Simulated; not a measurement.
# SiGeN (quartet): PBE, r2SCAN, PBE0, B3LYP over vertical spin and charge gaps and displaced geometries, cc-pVDZ, part 2 of 3

Gaussian basis; cc-pVDZ, all electrons in the functionals. Earlier steps stand in the parts before.

## (13) r2SCAN, charge 1, quintet

in.yaml

```yaml
crystal:
  periodic: [false, false, false]
  atoms:
    - {symbol: Ge, position_ang: [0.000000, 0.000000, 1.693800]}
    - {symbol: N, position_ang: [0.000000, 0.000000, -0.024900]}
    - {symbol: Si, position_ang: [0.000000, 0.000000, -1.668900]}
basis:
  gaussian: {orbitals: cc-pVDZ}
total_charge: 1
magnetization: {spin_polarized: true, initial_magnetization: 4}
hamiltonian: {xc: {name: r2SCAN}}
output: {forces: true}
```

On the command line:

```console
$ dft run in.yaml --threads 1 --pin off --events-out ev --progress --plain --max-ram 2393MiB
```

Output:

```text
Functional definition: r2SCAN
  name "r2SCAN"
  cite "Furness, Kaplan, Ning, Perdew & Sun, J. Phys. Chem. Lett. 11, 8208 (2020) doi:10.1021/acs.jpclett.0c02405"
  cite "Furness, Kaplan, Ning, Perdew & Sun, J. Phys. Chem. Lett. 11, 9248 (2020) doi:10.1021/acs.jpclett.0c03077"
  parent r2scan
  parameter k0 = 0.174
  parameter k1 = 0.065
  parameter a1 = 4.9479
  exchange = r2scan_x(k0 = k0, k1 = k1, a1 = a1)
  correlation = r2scan_c
650 factors; integrals over basis functions are off by at most 6.5e-4 eV
mean field evaluation 1: about -65840.9188 eV, gradient 7.6e1 eV
mean field evaluation 2: about -65711.2400 eV, gradient 1.2e2 eV
mean field evaluation 4: about -65847.8598 eV, gradient 4.0e1 eV
mean field evaluation 8: about -65868.4879 eV, gradient 4.0e-1 eV
mean field evaluation 16: about -65868.4943 eV, gradient 2.0e-4 eV
mean field evaluation 32: about -65868.2471 eV, gradient 6.5e0 eV
mean field evaluation 64: about -65867.4336 eV, gradient 8.6e-3 eV
mean field evaluation 96: about -65866.7022 eV, gradient 1.3e1 eV
mean field -65868.58550006 eV, -2420.6258697965 hartree, gradient 5.8e-6 eV, S^2 6.009736; 8 other end points of the search recorded, 0 dependent functions left out
the calculation of the forces begins
reference -65868.58551116 eV, -2420.6258702044 hartree; 28, 24 occupied and 31, 35 virtual orbitals, 650 factors
Total energy: -65868.58551116 eV, -2420.6258702044 hartree
Atom 0 at     0.000000     0.000000     1.693800 Å, force     0.000000     0.000000     4.055861 eV/Å
Atom 1 at     0.000000     0.000000    -0.024900 Å, force    -0.000000    -0.000000     0.448238 eV/Å
Atom 2 at     0.000000     0.000000    -1.668900 Å, force     0.000000     0.000000    -4.504099 eV/Å
Dipole moment:    -0.000000     0.000000    -0.585966 e Å
```

Run time: 35 s. Hardware: 1 thread of Arm Neoverse V1, shared host.

From the report: ⟨S²⟩ of the determinant 6.010 (pure quintet: 6.00).

From charge 0, quartet: +242.9 kcal/mol.

## (14) r2SCAN, displaced geometry v1

in.yaml

```yaml
crystal:
  periodic: [false, false, false]
  atoms:
    - {symbol: Ge, position_ang: [-0.015433, -0.009008, 1.715440]}
    - {symbol: N, position_ang: [-0.016266, -0.025151, -0.014413]}
    - {symbol: Si, position_ang: [0.031698, 0.034159, -1.701027]}
basis:
  gaussian: {orbitals: cc-pVDZ}
magnetization: {spin_polarized: true, initial_magnetization: 3}
hamiltonian: {xc: {name: r2SCAN}}
```

The command is unchanged.

Output, shortened:

```text
Functional definition: r2SCAN
  name "r2SCAN"
  cite "Furness, Kaplan, Ning, Perdew & Sun, J. Phys. Chem. Lett. 11, 8208 (2020) doi:10.1021/acs.jpclett.0c02405"
  cite "Furness, Kaplan, Ning, Perdew & Sun, J. Phys. Chem. Lett. 11, 9248 (2020) doi:10.1021/acs.jpclett.0c03077"
  parent r2scan
[...]
650 factors; integrals over basis functions are off by at most 6.1e-4 eV
[...]
mean field -65879.12701651 eV, -2421.0132633807 hartree, gradient 2.4e-5 eV, S^2 3.808541; 6 other end points of the search recorded, 0 dependent functions left out
reference -65879.12702678 eV, -2421.0132637581 hartree; 28, 25 occupied and 31, 34 virtual orbitals, 650 factors
Total energy: -65879.12702678 eV, -2421.0132637581 hartree
```

Wall time 30 s (1 thread of Arm Neoverse V1, shared host).

From the report: ⟨S²⟩ of the determinant 3.809 (pure quartet: 3.75).

From charge 0, quartet: -0.2 kcal/mol.

## (15) r2SCAN, displaced geometry v2

in.yaml

```yaml
crystal:
  periodic: [false, false, false]
  atoms:
    - {symbol: Ge, position_ang: [0.084376, 0.005225, 1.688798]}
    - {symbol: N, position_ang: [-0.080498, 0.013599, -0.018309]}
    - {symbol: Si, position_ang: [-0.003878, -0.018825, -1.670489]}
basis:
  gaussian: {orbitals: cc-pVDZ}
magnetization: {spin_polarized: true, initial_magnetization: 3}
hamiltonian: {xc: {name: r2SCAN}}
```

Launched as before.

Output, shortened:

```text
Functional definition: r2SCAN
  name "r2SCAN"
  cite "Furness, Kaplan, Ning, Perdew & Sun, J. Phys. Chem. Lett. 11, 8208 (2020) doi:10.1021/acs.jpclett.0c02405"
  cite "Furness, Kaplan, Ning, Perdew & Sun, J. Phys. Chem. Lett. 11, 9248 (2020) doi:10.1021/acs.jpclett.0c03077"
  parent r2scan
[...]
650 factors; integrals over basis functions are off by at most 6.3e-4 eV
[...]
mean field -65879.10582253 eV, -2421.0124845162 hartree, gradient 1.8e-5 eV, S^2 3.803975; 6 other end points of the search recorded, 0 dependent functions left out
reference -65879.10583277 eV, -2421.0124848925 hartree; 28, 25 occupied and 31, 34 virtual orbitals, 650 factors
Total energy: -65879.10583277 eV, -2421.0124848925 hartree
```

It took 27 s on 1 thread of Arm Neoverse V1, shared host.

From the report: ⟨S²⟩ of the determinant 3.804 (pure quartet: 3.75).

From charge 0, quartet: +0.3 kcal/mol.

## (16) PBE0, charge 0, quartet

in.yaml

```yaml
crystal:
  periodic: [false, false, false]
  atoms:
    - {symbol: Ge, position_ang: [0.000000, 0.000000, 1.693800]}
    - {symbol: N, position_ang: [0.000000, 0.000000, -0.024900]}
    - {symbol: Si, position_ang: [0.000000, 0.000000, -1.668900]}
basis:
  gaussian: {orbitals: cc-pVDZ}
magnetization: {spin_polarized: true, initial_magnetization: 3}
hamiltonian: {xc: {name: PBE0}}
output: {orbitals: {seedname: orbitals}}
```

The command is unchanged.

Output, shortened:

```text
Functional definition: PBE0
  name "PBE0"
  cite "Adamo & Barone, J. Chem. Phys. 110, 6158 (1999) doi:10.1063/1.478522"
  cite "Perdew, Burke & Ernzerhof, Phys. Rev. Lett. 77, 3865 (1996) doi:10.1103/PhysRevLett.77.3865"
  parent pbe
[...]
650 factors; integrals over basis functions are off by at most 6.5e-4 eV
[...]
mean field -65868.49744112 eV, -2420.6226336901 hartree, gradient 2.6e-5 eV, S^2 3.805850; 4 other end points of the search recorded, 0 dependent functions left out
reference -65868.49746334 eV, -2420.6226345066 hartree; 28, 25 occupied and 31, 34 virtual orbitals, 650 factors
Total energy: -65868.49746334 eV, -2420.6226345066 hartree
```

Wall time 6 s (1 thread of Arm Neoverse V1, shared host).

From the report: ⟨S²⟩ of the determinant 3.806 (pure quartet: 3.75).

## (17) PBE0, charge 0, doublet

in.yaml, as its differences from that of step 16:

```diff
@@ -8,3 +8,3 @@
   gaussian: {orbitals: cc-pVDZ}
-magnetization: {spin_polarized: true, initial_magnetization: 3}
+magnetization: {spin_polarized: true, initial_magnetization: 1}
 hamiltonian: {xc: {name: PBE0}}
```

Same command.

Output, shortened:

```text
Functional definition: PBE0
  name "PBE0"
  cite "Adamo & Barone, J. Chem. Phys. 110, 6158 (1999) doi:10.1063/1.478522"
  cite "Perdew, Burke & Ernzerhof, Phys. Rev. Lett. 77, 3865 (1996) doi:10.1103/PhysRevLett.77.3865"
  parent pbe
[...]
650 factors; integrals over basis functions are off by at most 6.5e-4 eV
[...]
mean field -65871.45746435 eV, -2420.7314125373 hartree, gradient 4.3e-5 eV, S^2 0.776076; 1 other end points of the search recorded, 0 dependent functions left out
reference -65871.45748612 eV, -2420.7314133374 hartree; 27, 26 occupied and 32, 33 virtual orbitals, 650 factors
Total energy: -65871.45748612 eV, -2420.7314133374 hartree
```

Run time: 5 s. Hardware: 1 thread of Arm Neoverse V1, shared host.

From the report: ⟨S²⟩ of the determinant 0.776 (pure doublet: 0.75).

From charge 0, quartet: -68.3 kcal/mol.

The fields below are evaluated on a grid from the run's orbitals.

Frontier orbitals at PBE0/cc-pVDZ (alpha spin), with the share of their density that lies nearest to each atom:

| orbital | energy (eV) | lies on |
| --- | --- | --- |
| HOMO-1 | -8.00 | Si3 43 %; Ge1 33 %; N2 25 % |
| HOMO | -4.41 | Ge1 51 %; Si3 41 %; N2 7 % |
| LUMO | -2.73 | Ge1 51 %; Si3 42 %; N2 7 % |

ELF in a plane through or near 3 of the atoms.

Ten even steps from '0' (0.00) to '9' (0.98):
```
0000001111000000001221100000
0000134553100000024555320000
0002467775210000135787652000
0015789986321111146899875100
0026899986422221246899986200
0148999997544443346789997310
0259999976556665443468998410
0369999411468887521125899520
1379995253278668524633699620
1479994476278228526553689630
1479994476278228536453689630
1379995253278668525633699620
0369998522468777422225899520
0259999975556665433467998410
0148999997544443346789997310
0026899986422221246899986200
0015789986321111146899875100
0002467775210000135787652000
0000134553100000024555320000
0000001111000000001221100000
```
The map spans 8.6 Å across and 5.2 Å up, centred on the molecule. Atoms in the plane (x, y in Å): Ge1 (1.7, 0.0), N2 (0.0, 0.0), Si3 (-1.7, 0.0).

On the surface of density 0.002 e/bohr³ the electrostatic potential runs from -0.55 V near N2 to 1.52 V near Ge1.

The spin density lies nearest to Ge1 45 %; Si3 38 %; N2 16 % (beta excess).

## (18) PBE0, charge 0, sextet

in.yaml, as its differences from that of step 17:

```diff
@@ -8,4 +8,4 @@
   gaussian: {orbitals: cc-pVDZ}
-magnetization: {spin_polarized: true, initial_magnetization: 1}
+magnetization: {spin_polarized: true, initial_magnetization: 5}
 hamiltonian: {xc: {name: PBE0}}
-output: {orbitals: {seedname: orbitals}}
+output: {forces: true, orbitals: {seedname: orbitals}}
```

Same command.

Output:

```text
Functional definition: PBE0
  name "PBE0"
  cite "Adamo & Barone, J. Chem. Phys. 110, 6158 (1999) doi:10.1063/1.478522"
  cite "Perdew, Burke & Ernzerhof, Phys. Rev. Lett. 77, 3865 (1996) doi:10.1103/PhysRevLett.77.3865"
  parent pbe
  parameter a = 0.25
  parameter kappa = 0.804
  parameter beta = 0.06672455060314922
  exchange = (1 - a)*pbe_x(kappa = kappa, mu = beta*pi^2/3) + a*exact_x
  correlation = pbe_c(beta = beta)
650 factors; integrals over basis functions are off by at most 6.5e-4 eV
mean field evaluation 1: about -65854.9355 eV, gradient 4.3e1 eV
mean field evaluation 2: about -65810.0422 eV, gradient 8.9e1 eV
mean field evaluation 4: about -65863.2642 eV, gradient 3.2e0 eV
mean field evaluation 8: about -65863.4196 eV, gradient 2.9e-1 eV
mean field evaluation 16: about -65863.4220 eV, gradient 2.0e-4 eV
mean field evaluation 32: about -65854.9355 eV, gradient 4.3e1 eV
mean field -65864.20609509 eV, -2420.4649296320 hartree, gradient 1.6e-5 eV, S^2 8.757655; 5 other end points of the search recorded, 0 dependent functions left out
the calculation of the forces begins
reference -65864.20611772 eV, -2420.4649304640 hartree; 29, 24 occupied and 30, 35 virtual orbitals, 650 factors
Total energy: -65864.20611772 eV, -2420.4649304640 hartree
Atom 0 at     0.000000     0.000000     1.693800 Å, force    -0.000000     0.000000     5.169551 eV/Å
Atom 1 at     0.000000     0.000000    -0.024900 Å, force     0.000000    -0.000000    -0.074792 eV/Å
Atom 2 at     0.000000     0.000000    -1.668900 Å, force    -0.000000     0.000000    -5.094759 eV/Å
Dipole moment:    -0.000000     0.000000    -0.168457 e Å
```

Wall time 13 s (1 thread of Arm Neoverse V1, shared host).

From the report: ⟨S²⟩ of the determinant 8.758 (pure sextet: 8.75).

From charge 0, quartet: +99.0 kcal/mol.

## (19) PBE0, charge 1, triplet

in.yaml, as its differences from that of step 18:

```diff
@@ -8,3 +8,4 @@
   gaussian: {orbitals: cc-pVDZ}
-magnetization: {spin_polarized: true, initial_magnetization: 5}
+total_charge: 1
+magnetization: {spin_polarized: true, initial_magnetization: 2}
 hamiltonian: {xc: {name: PBE0}}
```

Launched as before.

Output:

```text
Functional definition: PBE0
  name "PBE0"
  cite "Adamo & Barone, J. Chem. Phys. 110, 6158 (1999) doi:10.1063/1.478522"
  cite "Perdew, Burke & Ernzerhof, Phys. Rev. Lett. 77, 3865 (1996) doi:10.1103/PhysRevLett.77.3865"
  parent pbe
  parameter a = 0.25
  parameter kappa = 0.804
  parameter beta = 0.06672455060314922
  exchange = (1 - a)*pbe_x(kappa = kappa, mu = beta*pi^2/3) + a*exact_x
  correlation = pbe_c(beta = beta)
650 factors; integrals over basis functions are off by at most 6.5e-4 eV
mean field evaluation 1: about -65837.8953 eV, gradient 7.2e1 eV
mean field evaluation 2: about -65739.2078 eV, gradient 1.1e2 eV
mean field evaluation 4: about -65857.8264 eV, gradient 2.0e1 eV
mean field evaluation 8: about -65861.7081 eV, gradient 2.8e-1 eV
mean field evaluation 16: about -65861.7427 eV, gradient 3.4e-3 eV
mean field evaluation 32: about -65861.6145 eV, gradient 2.5e0 eV
mean field -65861.74266170 eV, -2420.3744001251 hartree, gradient 7.3e-6 eV, S^2 2.025081; 6 other end points of the search recorded, 0 dependent functions left out
the calculation of the forces begins
reference -65861.74268513 eV, -2420.3744009859 hartree; 27, 25 occupied and 32, 34 virtual orbitals, 650 factors
Total energy: -65861.74268513 eV, -2420.3744009859 hartree
Atom 0 at     0.000000     0.000000     1.693800 Å, force    -0.000000     0.000000     0.875449 eV/Å
Atom 1 at     0.000000     0.000000    -0.024900 Å, force     0.000000    -0.000000    -0.825977 eV/Å
Atom 2 at     0.000000     0.000000    -1.668900 Å, force    -0.000000     0.000000    -0.049472 eV/Å
Dipole moment:    -0.000000     0.000000    -0.635140 e Å
```

Run time: 8.5 s. Hardware: 1 thread of Arm Neoverse V1, shared host.

From the report: ⟨S²⟩ of the determinant 2.025 (pure triplet: 2.00).

From charge 0, quartet: +155.8 kcal/mol.

## (20) PBE0, charge 1, quintet

in.yaml, as its differences from that of step 19:

```diff
@@ -9,3 +9,3 @@
 total_charge: 1
-magnetization: {spin_polarized: true, initial_magnetization: 2}
+magnetization: {spin_polarized: true, initial_magnetization: 4}
 hamiltonian: {xc: {name: PBE0}}
```

Same command.

Output:

```text
Functional definition: PBE0
  name "PBE0"
  cite "Adamo & Barone, J. Chem. Phys. 110, 6158 (1999) doi:10.1063/1.478522"
  cite "Perdew, Burke & Ernzerhof, Phys. Rev. Lett. 77, 3865 (1996) doi:10.1103/PhysRevLett.77.3865"
  parent pbe
  parameter a = 0.25
  parameter kappa = 0.804
  parameter beta = 0.06672455060314922
  exchange = (1 - a)*pbe_x(kappa = kappa, mu = beta*pi^2/3) + a*exact_x
  correlation = pbe_c(beta = beta)
650 factors; integrals over basis functions are off by at most 6.5e-4 eV
mean field evaluation 1: about -65833.4685 eV, gradient 7.1e1 eV
mean field evaluation 2: about -65726.9208 eV, gradient 1.2e2 eV
mean field evaluation 4: about -65845.3220 eV, gradient 3.3e1 eV
mean field evaluation 8: about -65857.7025 eV, gradient 3.1e-1 eV
mean field evaluation 16: about -65857.7500 eV, gradient 1.5e-3 eV
mean field evaluation 32: about -65858.0591 eV, gradient 5.3e-2 eV
mean field -65858.06206859 eV, -2420.2391408228 hartree, gradient 1.2e-5 eV, S^2 6.006931; 6 other end points of the search recorded, 0 dependent functions left out
the calculation of the forces begins
reference -65858.06209399 eV, -2420.2391417564 hartree; 28, 24 occupied and 31, 35 virtual orbitals, 650 factors
Total energy: -65858.06209399 eV, -2420.2391417564 hartree
Atom 0 at     0.000000     0.000000     1.693800 Å, force    -0.000000    -0.000000     3.860397 eV/Å
Atom 1 at     0.000000     0.000000    -0.024900 Å, force    -0.000000    -0.000000     0.674131 eV/Å
Atom 2 at     0.000000     0.000000    -1.668900 Å, force     0.000000     0.000000    -4.534529 eV/Å
Dipole moment:    -0.000000     0.000000    -0.460348 e Å
```

It took 9.5 s on 1 thread of Arm Neoverse V1, shared host.

From the report: ⟨S²⟩ of the determinant 6.007 (pure quintet: 6.00).

From charge 0, quartet: +240.6 kcal/mol.

## (21) PBE0, displaced geometry v1

in.yaml

```yaml
crystal:
  periodic: [false, false, false]
  atoms:
    - {symbol: Ge, position_ang: [-0.015433, -0.009008, 1.715440]}
    - {symbol: N, position_ang: [-0.016266, -0.025151, -0.014413]}
    - {symbol: Si, position_ang: [0.031698, 0.034159, -1.701027]}
basis:
  gaussian: {orbitals: cc-pVDZ}
magnetization: {spin_polarized: true, initial_magnetization: 3}
hamiltonian: {xc: {name: PBE0}}
output: {orbitals: {seedname: orbitals}}
```

Launched as before.

Output, shortened:

```text
Functional definition: PBE0
  name "PBE0"
  cite "Adamo & Barone, J. Chem. Phys. 110, 6158 (1999) doi:10.1063/1.478522"
  cite "Perdew, Burke & Ernzerhof, Phys. Rev. Lett. 77, 3865 (1996) doi:10.1103/PhysRevLett.77.3865"
  parent pbe
[...]
650 factors; integrals over basis functions are off by at most 6.1e-4 eV
[...]
mean field -65868.50475072 eV, -2420.6229023130 hartree, gradient 3.4e-5 eV, S^2 3.809907; 6 other end points of the search recorded, 0 dependent functions left out
reference -65868.50477280 eV, -2420.6229031242 hartree; 28, 25 occupied and 31, 34 virtual orbitals, 650 factors
Total energy: -65868.50477280 eV, -2420.6229031242 hartree
```

Wall time 7 s (1 thread of Arm Neoverse V1, shared host).

From the report: ⟨S²⟩ of the determinant 3.810 (pure quartet: 3.75).

From charge 0, quartet: -0.2 kcal/mol.

## (22) PBE0, displaced geometry v2

in.yaml

```yaml
crystal:
  periodic: [false, false, false]
  atoms:
    - {symbol: Ge, position_ang: [0.084376, 0.005225, 1.688798]}
    - {symbol: N, position_ang: [-0.080498, 0.013599, -0.018309]}
    - {symbol: Si, position_ang: [-0.003878, -0.018825, -1.670489]}
basis:
  gaussian: {orbitals: cc-pVDZ}
magnetization: {spin_polarized: true, initial_magnetization: 3}
hamiltonian: {xc: {name: PBE0}}
output: {orbitals: {seedname: orbitals}}
```

Launched as before.

Output, shortened:

```text
Functional definition: PBE0
  name "PBE0"
  cite "Adamo & Barone, J. Chem. Phys. 110, 6158 (1999) doi:10.1063/1.478522"
  cite "Perdew, Burke & Ernzerhof, Phys. Rev. Lett. 77, 3865 (1996) doi:10.1103/PhysRevLett.77.3865"
  parent pbe
[...]
650 factors; integrals over basis functions are off by at most 6.3e-4 eV
[...]
mean field -65868.48747669 eV, -2420.6222675039 hartree, gradient 1.7e-5 eV, S^2 3.804594; 4 other end points of the search recorded, 0 dependent functions left out
reference -65868.48749863 eV, -2420.6222683102 hartree; 28, 25 occupied and 31, 34 virtual orbitals, 650 factors
Total energy: -65868.48749863 eV, -2420.6222683102 hartree
```

Run time: 6 s. Hardware: 1 thread of Arm Neoverse V1, shared host.

From the report: ⟨S²⟩ of the determinant 3.805 (pure quartet: 3.75).

From charge 0, quartet: +0.2 kcal/mol.

(Part 2 of 3 ends here.)
